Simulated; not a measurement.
# Sb6O13: single points about a listed cell, part 2 of 2

Aim: see how energy, forces, stress and gap of Sb6O13 answer to random distortions, swapped elements. Nothing is relaxed unless a step says so.

DFT PBE, scalar-relativistic, plane waves, PAW. The steps go on from the part before.

## (3) Random moves and strain, cell strained

The change: strain xx, yy, zz, yz, xz, xy = -2.5, -1.9, -2.2, -0.5, +0.0, +0.4 %; atoms moved by 0.15 Å root mean square, at most 0.27 Å.

Input file input.yaml:

```yaml
crystal:
  lattice:
    - [-3.5139299596, 3.5181666624, 5.0716888823]
    - [3.5090386438, -3.5702019363, 5.1045374227]
    - [3.5410437901, 3.5972564288, -5.1079373188]
  atoms:
    - { symbol: Sb, position: [0.2813361407, 0.0291314503, 0.2988688223] }
    - { symbol: Sb, position: [0.7412346556, 0.0171336243, 0.7487989037] }
    - { symbol: Sb, position: [0.2336051209, 0.0102429216, 0.7358912158] }
    - { symbol: Sb, position: [0.2565108506, 0.4858814189, 0.2403006948] }
    - { symbol: Sb, position: [0.7464800086, 0.4584557762, 0.7406225204] }
    - { symbol: Sb, position: [0.73923728, 0.0056748502, 0.2662720458] }
    - { symbol: O, position: [0.5468786735, 0.0700088504, 0.470132029] }
    - { symbol: O, position: [0.1795950458, 0.6905925578, 0.5026826707] }
    - { symbol: O, position: [0.1373165747, 0.0612269522, 0.4733934457] }
    - { symbol: O, position: [0.6142027166, 0.6916665065, 0.528041414] }
    - { symbol: O, position: [0.590409654, 0.0812098525, 0.9119889688] }
    - { symbol: O, position: [0.1817254514, 0.6833381988, 0.117813176] }
    - { symbol: O, position: [0.9412192367, 0.919604865, -0.0007527823] }
    - { symbol: O, position: [0.3219035717, 0.3196697888, -0.0134259898] }
    - { symbol: O, position: [0.326134987, 0.9166746111, -0.0157494962] }
    - { symbol: O, position: [0.9133277954, 0.3322505104, 0.9733861517] }
    - { symbol: O, position: [0.9545502972, 0.9703025364, 0.6306044874] }
    - { symbol: O, position: [0.3390477518, 0.3144556658, 0.3925901509] }
    - { symbol: O, position: [0.8302875671, 0.3174810628, 0.4985429508] }
basis:
  ecutwfc: 420
kpoints:
  mp_grid: { grid: [6, 6, 6] }
hamiltonian:
  xc: pbe
scf:
  occupations: { method: gaussian, width: 0.02 }
output:
  forces: true
  stress: true
  eigenvalues: true
```

Run with:

```sh
> dft run input.yaml --threads 4 --pin off --max-ram 7168MiB --backend cpu --events-out ev --progress --plain --runs-dir out
```

What it wrote:

```text
Warning: RAYON_NUM_THREADS=4 ignored (pool sized by the plan → 4); use --threads N
Engine: dft, aarch64-unknown-linux-gnu
Pseudopotentials: kind: paw
Pseudopotential: Sb, paw, valence charge 15, recommended cutoff 420 eV (normal), Sb.paw
Pseudopotential: O, paw, valence charge 6, recommended cutoff 420 eV (normal), O.paw
Functional definition: PBE
  parameter kappa = 0.804
  parameter beta = 0.06672455060314922
  exchange = pbe_x(kappa = kappa, mu = beta*pi^2/3)
  correlation = pbe_c(beta = beta)
Crystal: 19 atoms, lattice volume = 255.231 Å³
Basis set: ecut = 420 eV, 4979 PW (Γ), exchange–correlation on 96×96×100 points (8 copies of the dense FFT grid, shifted against one another)
Bands: 103, of which v1, the nominal top of the filled ones, is band 84 counted from 1 (83 counted from 0)
Symmetry: 1 space group operations
Space group: P1 (ITA 1), of the structure as read, at distance tolerance 6.3e-5 Å
k-points: 112 of 216 (time reversal used)
Non-local potential: Sb, projectors of the file, l = 0: 2, l = 1: 2, l = 2: 2, l = 3: 2
Non-local potential: O, projectors of the file, l = 0: 2, l = 1: 2, l = 2: 1
PAW form: soft (Blöchl's): semilocal exchange-correlation on the pseudo side does not see the compensation charge
PAW one-centre angular grid: Sb, 590 points (default); XC on 64 Gauss nodes
PAW one-centre angular grid: O, 110 points (default); XC on 64 Gauss nodes
Initial density: superposition of atomic densities (neutral atoms: chi_scale 0, normalization atom), corrected by the library's trained network
Initial wavefunctions: pseudopotential atomic-orbital guess
Functional: x = pbe(κ = 0.804, μ = 0.2195149727645171), c = pbe(β = 0.06672455060314922)
SCF iter   1: F=—  HF=-46265.389756 eV  |F-HF|=—  |Δ(HF+E_count)|=         —  Δρ=5.11e-3  dr2=8.95e-2  ethr=1.77e-3  ⟨swp⟩=6.0  Hψ=46212  notcnv=0  defer=516
preconditioner: auto → Resta (q_TF=auto, 2.545 Å⁻¹)  ε∞=2.9  [insulator: Δε(μ)=2.025 eV  Ē_g=21.736 eV  σ=0.020 eV  W_gap=1.00  n_scr=64 (ndim 8)  ℏωp=30.1 eV  f_vac=0.154  D(μ)=0.00/eV (n_scr^D=0)  ε∞_Penn≈2.9]
SCF iter   2: F=—  HF=-46265.373253 eV  |F-HF|=—  |Δ(HF+E_count)|=   1.65e-2  Δρ=2.85e-3  dr2=1.64e-2  ethr=5.32e-5  ⟨swp⟩=3.0  Hψ=20587  notcnv=0  defer=1365
SCF iter   3: F=—  HF=-46265.371066 eV  |F-HF|=—  |Δ(HF+E_count)|=   2.19e-3  Δρ=1.24e-3  dr2=4.45e-3  ethr=9.78e-6  ⟨swp⟩=2.0  Hψ=15656  notcnv=0  defer=693
automatic band count: iteration 3 solves 97 bands in place of 103: the levels show a gap, and the empty bands left out lie too high to hold charge; the band table lists the bands solved (type scf.n_extra_bands for more)
SCF iter   4: F=—  HF=-46265.370728 eV  |F-HF|=—  |Δ(HF+E_count)|=   3.38e-4  Δρ=4.89e-4  dr2=5.91e-4  ethr=2.65e-6  ⟨swp⟩=2.0  Hψ=15554  notcnv=0  defer=693
SCF iter   5: F=—  HF=-46265.370708 eV  |F-HF|=—  |Δ(HF+E_count)|=   2.08e-5  Δρ=2.09e-4  dr2=1.11e-4  ethr=3.52e-7  ⟨swp⟩=2.0  Hψ=15316  notcnv=0  defer=693
SCF iter   6: F=—  HF=-46265.370726 eV  |F-HF|=—  |Δ(HF+E_count)|=   1.83e-5  Δρ=6.74e-5  dr2=1.33e-5  ethr=6.58e-8  ⟨swp⟩=2.0  Hψ=14773  notcnv=0  defer=693
SCF iter   7: F=—  HF=-46265.370557 eV  |F-HF|=—  |Δ(HF+E_count)|=   1.69e-4  Δρ=4.27e-5  dr2=4.35e-6  ethr=7.91e-9  ⟨swp⟩=2.0  Hψ=16297  notcnv=0  defer=693
SCF iter   8: F=—  HF=-46265.370558 eV  |F-HF|=—  |Δ(HF+E_count)|=   8.02e-7  Δρ=1.40e-5  dr2=5.13e-7  ethr=2.59e-9  ⟨swp⟩=2.0  Hψ=15240  notcnv=0  defer=693
SCF iter   9: F=—  HF=-46265.370558 eV  |F-HF|=—  |Δ(HF+E_count)|=   3.53e-7  Δρ=7.39e-6  dr2=1.28e-7  ethr=5.95e-11  ⟨swp⟩=12.3  Hψ=48518  notcnv=0
SCF iter  10: F=-46265.370559 eV  HF=-46265.370559 eV  |F-HF|=1.09e-8  |Δ(HF+E_count)|=   4.76e-8  Δρ=2.06e-6  dr2=1.10e-8  ethr=5.95e-11  ⟨swp⟩=5.3  Hψ=38180  notcnv=0
SCF 1 converged in 10 iterations: F = -46265.370559 eV  dr2 = 1.10e-8
SCF converged after 10 iterations
Free energy (F): -46265.370559 eV
Harris-Foulkes:  -46265.370559 eV  (|F-HF|=1.09e-8)
Internal energy: -46265.370559 eV  (E = F + TS)
E sigma→0 (E₀):  -46265.370559 eV
Fermi energy:    9.487523 eV
--- Per-component energies (eV) ---
  E_band       = -1151.536220
  E_kinetic    = 3581.496241
  E_local      = -17129.719717  (includes V_loc(G=0)·N_el)
  E_nonlocal   = 2853.478983
  E_hartree    = 7434.449052
  E_xc         = -1797.102636
  E_vxc        = -1812.864367  (∫ρ·V_xc dr)
  E_paw        = -29559.562792  (= ΣΔE_a)
  E_vpaw       = -3512.857480  (= ΣTr[D̂ρ^β])
  E_aug_tail   = 0.032278  (compensation charges beyond the density's cutoff)
  E_ewald      = -11648.441968
  E_smearing   = -0.000000  (= −TS)
  E_closure    = 0.000000  (closes the sum)
  Σ components = -46265.370559   (vs F -46265.370559, Δ=0.00e0)
--- Forces (eV/Å), atoms counted from 1 ---
  atom   1  Sb    -5.59828501   -22.97240666   -14.00850594
  atom   2  Sb    -3.46584496     5.76047781    -2.68097094
  atom   3  Sb    -4.78982074    10.29799762     2.56132539
  atom   4  Sb     4.30470838     0.43828198     2.49620056
  atom   5  Sb     4.39279414    -0.08616554     3.36746585
  atom   6  Sb    -5.79677274    -1.48136901    -0.37519867
  atom   7  O     -1.92766040    20.13215959     8.05424562
  atom   8  O     -3.01721935     0.14935958    -0.17807825
  atom   9  O      0.48721254    -0.65832444     1.83590467
  atom  10  O     -1.83646469    -1.84439276    -1.93109265
  atom  11  O      1.62496762    -1.13959009    -1.16445548
  atom  12  O     -0.23203599    -0.45420025     0.14185720
  atom  13  O      0.99316040    -0.66775734     0.83767694
  atom  14  O      2.64212201     0.58267899     1.78221602
  atom  15  O      1.72121743     1.37605224    -0.07541474
  atom  16  O      0.85590688     0.26258166     0.60319178
  atom  17  O      3.27882521    -8.52165981    -7.45283390
  atom  18  O      4.18458923    -1.27127856     3.82415974
  atom  19  O      2.17860074     0.09755002     2.36231394
  max |Σ_I F_I| component: 7.14e-6 eV/Å
--- Stress (GPa, compression-positive) ---
       26.945780      -4.602043       3.170007
       -4.602043      35.573589       9.747776
        3.170007       9.747776      29.703865
  P = ⅓ Tr σ = 30.7411 GPa (307.411 kbar)
--- Band table (eV; the first three rows and the last of 112) ---
  k-point 0: bands = ["-22.2591", "-21.3240", "-21.2611", "-21.1068", "-21.0612", "-21.0247", "-20.9200", "-20.9118", "-20.8980", "-20.8691", "-20.8492", "-20.8450", "-20.8112", "-20.8006", "-20.7259", "-20.7182", "-20.7026", "-20.6535", "-20.6344", "-20.5708", "-20.5273", "-20.4669", "-20.3857", "-20.3688", "-20.2957", "-20.2035", "-20.1663", "-19.9179", "-19.8419", "-19.7663", "-14.1446", "-11.9578", "-11.3419", "-11.0208", "-10.6097", "-10.1158", "-9.9837", "-9.6048", "-9.2993", "-8.8793", "-8.4902", "-7.8229", "-7.3949", "-2.3769", "-1.9976", "-1.3787", "-0.4809", "-0.2607", "0.9058", "1.0614", "1.2134", "1.5935", "1.9074", "2.4171", "2.6435", "3.2012", "3.2830", "3.4289", "3.6363", "4.1298", "4.1914", "4.3326", "4.8766", "5.2031", "5.3747", "5.5213", "5.7058", "5.8098", "5.9796", "6.0635", "6.0797", "6.2776", "6.4803", "6.5860", "6.7101", "6.9153", "7.0055", "7.3188", "7.3743", "7.4823", "7.6939", "7.7108", "7.9094", "8.3111", "10.4976", "11.4205", "12.3715", "12.6636", "13.1378", "13.4492", "13.8125", "14.3814", "14.7083", "14.7797", "15.4167", "15.6249", "15.9692"]
  k-point 1: bands = ["-22.2575", "-21.3215", "-21.2620", "-21.1066", "-21.0609", "-21.0244", "-20.9206", "-20.9113", "-20.8974", "-20.8702", "-20.8468", "-20.8438", "-20.8122", "-20.8010", "-20.7257", "-20.7196", "-20.7026", "-20.6533", "-20.6345", "-20.5706", "-20.5286", "-20.4677", "-20.3867", "-20.3682", "-20.2960", "-20.2034", "-20.1701", "-19.9183", "-19.8421", "-19.7663", "-14.1275", "-11.9980", "-11.3955", "-10.9730", "-10.6360", "-10.1255", "-10.0009", "-9.6962", "-9.1216", "-8.8232", "-8.3964", "-7.8451", "-7.4801", "-2.5233", "-1.9210", "-1.4529", "-0.4908", "-0.3098", "0.8250", "1.1165", "1.3272", "1.7093", "1.9401", "2.5259", "2.7701", "3.0115", "3.2037", "3.5023", "3.6374", "4.0766", "4.2265", "4.3383", "4.8353", "5.1734", "5.3066", "5.4882", "5.6148", "5.7777", "5.9075", "5.9894", "6.1192", "6.2796", "6.5450", "6.6280", "6.7511", "6.9425", "7.0399", "7.2731", "7.3519", "7.5665", "7.6721", "7.7270", "7.9027", "8.3124", "10.7670", "11.5944", "12.2890", "12.6126", "13.0152", "13.5044", "13.7415", "14.1903", "14.5678", "14.8357", "15.3755", "15.7378", "15.9196"]
  k-point 2: bands = ["-22.2543", "-21.3162", "-21.2637", "-21.1063", "-21.0601", "-21.0237", "-20.9216", "-20.9114", "-20.8957", "-20.8718", "-20.8458", "-20.8369", "-20.8147", "-20.8019", "-20.7255", "-20.7220", "-20.7027", "-20.6530", "-20.6345", "-20.5702", "-20.5315", "-20.4691", "-20.3886", "-20.3670", "-20.2964", "-20.2032", "-20.1778", "-19.9190", "-19.8425", "-19.7664", "-14.0922", "-12.0706", "-11.5013", "-10.8821", "-10.6784", "-10.1796", "-9.9958", "-9.7720", "-8.8662", "-8.7093", "-8.2449", "-7.9089", "-7.6023", "-2.8216", "-1.9680", "-1.5145", "-0.4712", "-0.1060", "0.6533", "1.2401", "1.4487", "1.7762", "2.1366", "2.3928", "2.7451", "3.0133", "3.3214", "3.4922", "3.7155", "3.9449", "4.3060", "4.4106", "4.7694", "5.0184", "5.2081", "5.3901", "5.4426", "5.6157", "5.8294", "5.9231", "6.1317", "6.2449", "6.4533", "6.7434", "6.8367", "7.0287", "7.1090", "7.2923", "7.4004", "7.5606", "7.7506", "7.8153", "7.9335", "8.4039", "11.2257", "11.8074", "12.0397", "12.5628", "13.0511", "13.4652", "13.5801", "13.9287", "14.3879", "14.7657", "15.2532", "15.5767", "16.2525"]
  k-point 111: bands = ["-22.2575", "-21.3092", "-21.2525", "-21.0830", "-21.0587", "-21.0227", "-20.9249", "-20.9066", "-20.9010", "-20.8866", "-20.8569", "-20.8474", "-20.8142", "-20.8021", "-20.7258", "-20.7196", "-20.7020", "-20.6537", "-20.6350", "-20.5721", "-20.5419", "-20.4684", "-20.3876", "-20.3703", "-20.2960", "-20.2036", "-20.1695", "-19.9182", "-19.8421", "-19.7664", "-14.0704", "-12.1155", "-11.3656", "-11.2464", "-10.7332", "-10.2244", "-9.7321", "-9.3747", "-8.9841", "-8.7246", "-8.4174", "-7.8747", "-7.5549", "-2.9649", "-2.2851", "-1.1123", "-0.5668", "0.0266", "0.3412", "1.1065", "1.2895", "1.7291", "2.3285", "2.7733", "2.8591", "3.1371", "3.3512", "3.5394", "3.9643", "4.0402", "4.2143", "4.3240", "4.6613", "4.8012", "5.1006", "5.1948", "5.4010", "5.6449", "5.9130", "6.0670", "6.1948", "6.4125", "6.4752", "6.6073", "6.6674", "6.8979", "7.1741", "7.2311", "7.5102", "7.5491", "7.6486", "7.8135", "8.2717", "8.4774", "10.6908", "11.7071", "12.2816", "12.5577", "12.6753", "13.5354", "13.7819", "14.1132", "14.2876", "14.6680", "15.6841", "15.8331", "16.6903"]
```

It took 1.8 min on 4 threads of Arm Neoverse V1, shared host; peak memory 2.1 GiB.

Sizes of the forces (eV/Å): Sb1 27.48, Sb2 7.24, Sb3 11.64, Sb4 5.00, Sb5 5.54, Sb6 5.99, O7 21.77, O8 3.03, O9 2.01, O10 3.24, O11 2.30, O12 0.53, O13 1.46, O14 3.24, O15 2.20, O16 1.08, O17 11.79, O18 5.81, O19 3.22.

## (4) One element swapped, cell strained: O → Se, first probe

Against the listed cell: Se takes all sites of O, and lengths are scaled by 1.249 as a first guess of the size; strain xx, yy, zz, yz, xz, xy = -4.3, +5.7, -2.3, +0.0, +0.0, +0.0 %; atoms moved by 0.10 Å root mean square, at most 0.18 Å.

Input file input.yaml:

```yaml
crystal:
  lattice:
    - [-4.3218274932, 4.7837999481, 6.3469948947]
    - [4.3218274932, -4.7837999481, 6.3469948947]
    - [4.3218274932, 4.7837999481, -6.3469948947]
  atoms:
    - { symbol: Sb, position: [0.2313494728, -0.0114120289, 0.2427615017] }
    - { symbol: Sb, position: [0.7458264693, -0.0114120289, 0.7572384983] }
    - { symbol: Sb, position: [0.250471428, -0.001788418, 0.747740154] }
    - { symbol: Sb, position: [0.250471428, 0.5027312741, 0.252259846] }
    - { symbol: Sb, position: [0.7522275646, 0.4787939725, 0.7265664079] }
    - { symbol: Sb, position: [0.7522275646, 0.0256611566, 0.2734335921] }
    - { symbol: Se, position: [0.57681071, 0.07681071, 0.5] }
    - { symbol: Se, position: [0.2039734751, 0.7039734751, 0.5] }
    - { symbol: Se, position: [0.1655765607, 0.0769198436, 0.4997214929] }
    - { symbol: Se, position: [0.5771983507, 0.6658550678, 0.5002785071] }
    - { symbol: Se, position: [0.5771983507, 0.0769198436, 0.9113432829] }
    - { symbol: Se, position: [0.1655765607, 0.6658550678, 0.0886567171] }
    - { symbol: Se, position: [0.9278484256, 0.9278484256, 0.0] }
    - { symbol: Se, position: [0.3355846832, 0.3355846832, 0.0] }
    - { symbol: Se, position: [0.3357460387, 0.9521555267, 0.0212269295] }
    - { symbol: Se, position: [0.9309285972, 0.3145191092, 0.9787730705] }
    - { symbol: Se, position: [0.9309285972, 0.9521555267, 0.616409488] }
    - { symbol: Se, position: [0.3357460387, 0.3145191092, 0.383590512] }
    - { symbol: Se, position: [0.8293116842, 0.3293116842, 0.5] }
basis:
  ecutwfc: 420
kpoints:
  mp_grid: { grid: [4, 4, 4] }
hamiltonian:
  xc: pbe
scf:
  occupations: { method: gaussian, width: 0.1 }
output:
  forces: true
  stress: true
  eigenvalues: true
```

Run with:

```sh
> dft run input.yaml --threads 4 --pin off --max-ram 7168MiB --backend cpu --events-out ev --progress --plain --runs-dir out
```

What it wrote, cut to the lines that bear on the results:

```text
[...]
SCF converged after 9 iterations
Free energy (F): -109990.270248 eV
[...]
E sigma→0 (E₀):  -109990.246874 eV
Entropy (-TS):   -0.046747 eV (-2.460 meV/atom)
Fermi energy:    7.971479 eV
[...]
--- Forces (eV/Å), atoms counted from 1 ---
  atom   1  Sb     0.00000000     1.04622416     1.01749694
  atom   2  Sb     0.00000000    -1.04622416     1.01749694
  atom   3  Sb     4.06076812     0.00000000     0.45129080
  atom   4  Sb    -4.06076812     0.00000000     0.45129080
  atom   5  Sb     5.87405432     0.00000000    -3.86005682
  atom   6  Sb    -5.87405432     0.00000000    -3.86005682
  atom   7  Se     0.00000000     0.00000000    -0.05149928
  atom   8  Se     0.00000000     0.00000000    -5.39362323
[...]
--- Stress (GPa, compression-positive) ---
       31.335122       0.000000       0.000000
        0.000000      12.839296       0.000000
        0.000000       0.000000      20.339014
  P = ⅓ Tr σ = 21.5045 GPa (215.045 kbar)
--- Band table (eV; the first three rows and the last of 18) ---
[...]
```

It took 66 s on 4 threads of Arm Neoverse V1, shared host; peak memory 2.6 GiB.

## (5) One element swapped, cell strained: O → Se

Changes to input.yaml since step 4:

```diff
@@ -28,3 +28,3 @@
 kpoints:
-  mp_grid: { grid: [4, 4, 4] }
+  mp_grid: { grid: [6, 6, 6] }
 hamiltonian:
@@ -37 +37,2 @@
   eigenvalues: true
+  populations: true
```

Run with:

```sh
> dft run input.yaml --threads 4 --pin off --max-ram 7168MiB --backend cpu --events-out ev --progress --plain --runs-dir out
```

What it wrote, cut to the lines that bear on the results:

```text
Warning: RAYON_NUM_THREADS=4 ignored (pool sized by the plan → 4); use --threads N
[...]
[... 2 set-up lines as earlier in the session ...]
Pseudopotential: Se, paw, valence charge 16, recommended cutoff 420 eV (normal), Se.paw
[... 1 set-up line as earlier in the session ...]
[...]
Crystal: 19 atoms, lattice volume = 524.890 Å³
Basis set: ecut = 420 eV, 10249 PW (Γ), exchange–correlation on 128×128×128 points (8 copies of the dense FFT grid, shifted against one another)
Bands: 179, of which v1, the nominal top of the filled ones, is band 149 counted from 1 (148 counted from 0)
[... 1 set-up line as earlier in the session ...]
Space group: Imm2 (ITA 44), of the structure as read, at distance tolerance 8.1e-5 Å
k-points: 46 of 216 (time reversal used)
[...]
  atom   6  Sb    -5.87550005     0.00000000    -3.86011436
  atom   7  Se     0.00000000     0.00000000    -0.04170556
  atom   8  Se     0.00000000     0.00000000    -5.40869333
[...]
--- Stress (GPa, compression-positive) ---
       31.336560       0.000000       0.000000
        0.000000      12.799677       0.000000
        0.000000       0.000000      20.313335
  P = ⅓ Tr σ = 21.4832 GPa (214.832 kbar)
--- Band table (eV; the first three rows and the last of 46) ---
[...]
--- Löwdin populations: 19 sites ---
  site symbol       q [e]
     0     Sb     13.9306
     1     Sb     13.9306
     2     Sb     13.9188
     3     Sb     13.9188
     4     Sb     14.2405
     5     Sb     14.2405
     6     Se     16.3353
     7     Se     16.3451
     8     Se     16.3615
     9     Se     16.3615
    10     Se     16.3615
    11     Se     16.3615
    12     Se     16.3890
    13     Se     16.2775
    14     Se     16.3558
    15     Se     16.3558
    16     Se     16.3558
    17     Se     16.3558
    18     Se     16.1493
  spilling = 0.004881 (of n_electrons = 298.000000)
```

Wall time 4.6 min (4 threads of Arm Neoverse V1, shared host); peak memory 4 GiB.

Site by site:

```
atom  Löwdin electrons
 Sb1             13.93
 Sb2             13.93
 Sb3             13.92
 Sb4             13.92
 Sb5             14.24
 Sb6             14.24
 Se7             16.34
 Se8             16.35
 Se9             16.36
Se10             16.36
Se11             16.36
Se12             16.36
Se13             16.39
Se14             16.28
Se15             16.36
Se16             16.36
Se17             16.36
Se18             16.36
Se19             16.15
```

The Löwdin counts miss 1.46 of the 298 electrons, which the atomic orbitals do not span, so they are no charges.

## (6) All points side by side

The summary covers parts 1 to 2.

| step | case | energy (meV/atom) | pressure (GPa) | largest force (eV/Å) | gap on the mesh (eV) |
| --- | --- | --- | --- | --- | --- |
|  | listed cell | 0 | 6.6 | 0.46 | 1.99 |
| 3 | random moves and strain, cell strained | +495.3 | 30.7 | 27.48 | 2.02 |
| 5 | one element swapped, cell strained: O → Se | n/a | 21.5 | 8.15 | 0.00 |

Energies are counted from the listed cell, with the smearing taken to zero. Other atoms or functionals have another zero of energy (n/a). A gap of 0.00 means none on the mesh at this level.

What this shows: The listed cell carries 6.6 GPa and forces up to 0.46 eV/Å at this level, so it is not this functional's equilibrium. No comparable point lies below the listed cell. These runs have no spin-orbit coupling; with Sb it would split and shift bands. Where forces pass 15 eV/Å atoms stand far too close, the PAW spheres overlap strongly and those numbers are rough.

These are semilocal Kohn-Sham gaps, which aren't the measured quantity. Such gaps usually fall short of the measured ones; spin-orbit coupling, left out here, narrows gaps with Sb, so the two errors partly cancel.
